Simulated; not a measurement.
# InAs: a line through a two-coordinate scan, part 2 of 2

One line of a two-coordinate grid on InAs (Fm-3m, No. 225; 2 atoms in the cell): equal normal strain along x, y and z is varied, at amplitude of mode 4 (122 cm⁻¹) = −0.099 Å.

DFT PBEsol, scalar-relativistic, plane waves, PAW. Earlier steps stand in the parts before.

### Step 9. Changed: mp_grid.shift [0.5, 0.5, 0.5], xc rpbe, preconditioner ldos, ecutwfc left out

Contents of input.yaml:

```yaml
crystal:
  lattice:
    - [0.0, 2.8737816978, 2.8737816978]
    - [2.8737816978, 0.0, 2.8737816978]
    - [2.8737816978, 2.8737816978, 0.0]
  atoms:
    - { symbol: In, position: [0.4885727617, 0.5114272383, 0.5114272383] }
    - { symbol: As, position: [0.0175123427, -0.0175123427, -0.0175123427] }
kpoints:
  mp_grid: { grid: [14, 14, 14], shift: [0.5, 0.5, 0.5] }
hamiltonian:
  xc: rpbe
  pseudopotentials: { kind: paw, paw: { folder: soft_1 } }
scf:
  occupations: { method: gaussian, width: 0.15 }
  mixing: { preconditioner: ldos }
output:
  forces: true
  eigenvalues: true
  stress: true
```

Run with:

```
$ dft run input.yaml --threads 1 --pin off --max-ram 2048MiB --backend cpu --events-out ev --progress --plain --runs-dir out
```

Log, cut to the lines that bear on the results:

```text
Warning: crystal.symmetry: narrowed to the stabiliser of the k-point mesh — unitary ops 8 → 2; excluded 6 operations that carry a point of the 14×14×14 mesh (shift [0.5, 0.5, 0.5]) off the mesh (the run samples exactly the mesh kpoints.mp_grid names, as under crystal.symmetry.detect: [...]
Warning: RAYON_NUM_THREADS=1 ignored (pool sized by the plan → 1); use --threads N
[...]
Pseudopotentials: kind: paw
Pseudopotential: In, paw, valence charge 13, recommended cutoff 420 eV (normal), <dir>
Pseudopotential: As, paw, valence charge 15, recommended cutoff 420 eV (normal), <dir>
Functional definition: RPBE
[...]
Crystal: 2 atoms, lattice volume = 47.467 Å³
Basis set: ecut = 420 eV, 941 PW (Γ), exchange–correlation on 60×60×60 points (8 copies of the dense FFT grid, shifted against one another)
Bands: 18, of which v1, the nominal top of the filled ones, is band 14 counted from 1 (13 counted from 0)
Symmetry: 2 space group operations
k-points: 735 of 2744 (time reversal used)
[...]
SCF iter   1: F=—  HF=-10468.384616 eV  |F-HF|=—  |Δ(HF+E_count)|=         —  Δρ=2.56e-2  dr2=1.87e-1  ethr=3.10e-3  ⟨swp⟩=5.4  Hψ=65876  notcnv=0
[...]
SCF iter   7: F=-10468.359757 eV  HF=-10468.359757 eV  |F-HF|=1.12e-8  |Δ(HF+E_count)|=   2.86e-7  Δρ=1.03e-5  dr2=4.20e-8  ethr=3.57e-10  ⟨swp⟩=3.0  Hψ=57175  notcnv=0
[...]
SCF converged after 7 iterations
Free energy (F): -10468.359757 eV
[...]
E sigma→0 (E₀):  -10468.352319 eV
Entropy (-TS):   -0.014877 eV (-7.439 meV/atom)
Fermi energy:    9.757511 eV
[...]
--- Forces (eV/Å), atoms counted from 1 ---
  atom   1  In    -0.40830897     0.00195483     0.00195483
  atom   2  As     0.40825697    -0.00195511    -0.00195511
[...]
--- Stress (GPa, compression-positive) ---
        4.398259      -0.048936      -0.048936
       -0.048936       1.558931      -0.048728
       -0.048936      -0.048728       1.558931
  P = ⅓ Tr σ = 2.5054 GPa (25.054 kbar)
--- Band table (eV; the first three rows and the last of 735) ---
  k-point 0: bands = ["-25.3221", "-25.3217", "-25.3175", "-25.3150", "-25.3144", "-4.6079", "-4.5916", "-4.5799", "-4.5797", "-4.5749", "-2.3176", "8.8519", "9.5772", "9.6157", "9.9714", "16.4465", "16.5303", "16.9265"]
[...]
```

It took 99 s on 1 thread of Arm Neoverse N1, shared host; peak memory 0.84 GiB.

| run | ending | energy change | pressure (GPa) | gap (eV) | force (eV/Å) | cycles | time |
| --- | --- | --- | --- | --- | --- | --- | --- |
| step 8 | converged | - | -2.6 | 0.00 | 0.35 | 8 | 38 s |
| variant | converged | not comparable | 2.5 | 0.00 | 0.41 | 7 | 99 s |

After a change of functional the difference of the totals has no physical meaning; the pressure goes from -2.6 to 2.5 GPa and the largest force goes from 0.35 to 0.41 eV/Å. The k-point mesh changed too. Cost: 7 SCF cycles against 8, 99 s against 38 s.

### Step 10. The run at (−0.099 Å, 2.50 %)

Contents of input.yaml:

```yaml
crystal:
  lattice:
    - [0.0, 2.8972422939, 2.8972422939]
    - [2.8972422939, 0.0, 2.8972422939]
    - [2.8972422939, 2.8972422939, 0.0]
  atoms:
    - { symbol: In, position: [0.4885727617, 0.5114272383, 0.5114272383] }
    - { symbol: As, position: [0.0175123427, -0.0175123427, -0.0175123427] }
basis:
  ecutwfc: 420
kpoints:
  mp_grid: { grid: [14, 14, 14] }
hamiltonian:
  xc: pbesol
  pseudopotentials: { kind: paw, paw: { folder: soft_1 } }
scf:
  occupations: { method: gaussian, width: 0.15 }
output:
  forces: true
  stress: true
  eigenvalues: true
```

Run with:

```
$ dft run input.yaml --threads 1 --pin off --max-ram 2048MiB --backend cpu --events-out ev --progress --plain --runs-dir out
```

Log, cut to the lines that bear on the results:

```text
[...]
SCF converged after 8 iterations
Free energy (F): -10338.553529 eV
[...]
E sigma→0 (E₀):  -10338.546756 eV
Entropy (-TS):   -0.013546 eV (-6.773 meV/atom)
Fermi energy:    9.131396 eV
[...]
--- Forces (eV/Å), atoms counted from 1 ---
  atom   1  In    -0.29456560    -0.00000000    -0.00000000
  atom   2  As     0.29455890    -0.00000000     0.00000000
[...]
--- Stress (GPa, compression-positive) ---
       -2.288103       0.000000      -0.000000
        0.000000      -4.711763       0.000000
       -0.000000       0.000000      -4.711763
  P = ⅓ Tr σ = -3.9039 GPa (-39.039 kbar)
--- Band table (eV; the first three rows and the last of 244) ---
  k-point 0: bands = ["-25.9750", "-25.9744", "-25.9698", "-25.9687", "-25.9687", "-5.0752", "-5.0599", "-5.0459", "-5.0459", "-5.0412", "-2.8270", "8.3148", "8.9597", "9.0162", "9.0162", "15.8349", "15.8349", "16.2985"]
[...]
```

Run time: 37 s. Hardware: 1 thread of Arm Neoverse N1, shared host; peak memory 0.48 GiB.

On the map this point reads 0.075 eV.

### Step 11. What came out

What follows sums up all 2 parts.

| equal normal strain along x, y and z (%) | step | energy (eV) | slope (eV per %) | pressure (GPa) | largest force on an atom (eV/Å) |
| --- | --- | --- | --- | --- | --- |
| −2.50 | 3 | 0.114 | −0.059 | 7.3 | 0.70 |
| −1.67 | 4 | 0.073 | −0.040 | 4.8 | 0.62 |
| −0.83 | 5 | 0.047 | −0.022 | 2.6 | 0.54 |
| 0.00 | 6 | 0.036 | −0.006 | 0.7 | 0.47 |
| 0.83 | 7 | 0.038 | 0.009 | −1.1 | 0.41 |
| 1.67 | 8 | 0.051 | 0.023 | −2.6 | 0.35 |
| 2.50 | 10 | 0.075 | 0.035 | −3.9 | 0.29 |

Energies count from the relaxed high-symmetry cell. Slopes come from the forces (and the stress, where the cell changes), not from differences of energies.

```
                                                                                                            run                                                                                           outcome
step 9, run with mp_grid.shift [0.5, 0.5, 0.5], xc rpbe, preconditioner ldos, ecutwfc left out (against step 8)  converged; the pressure goes from -2.6 to 2.5 GPa; the largest force goes from 0.35 to 0.41 eV/Å
```

**Reading.** Along the line the energy is lowest at 0.00 %, 0.036 eV from the zero. Energies and slopes round the minimum, fitted together, put the minimum at 0.307 %, with a curvature of about 0.018 eV per %². The highest point computed, at −2.50 %, lies 0.078 eV above the lowest. This is one cut through a surface in two coordinates; the map's lowest point lies off it. With the other coordinates free, the energies away from the reference would be the same or lower.
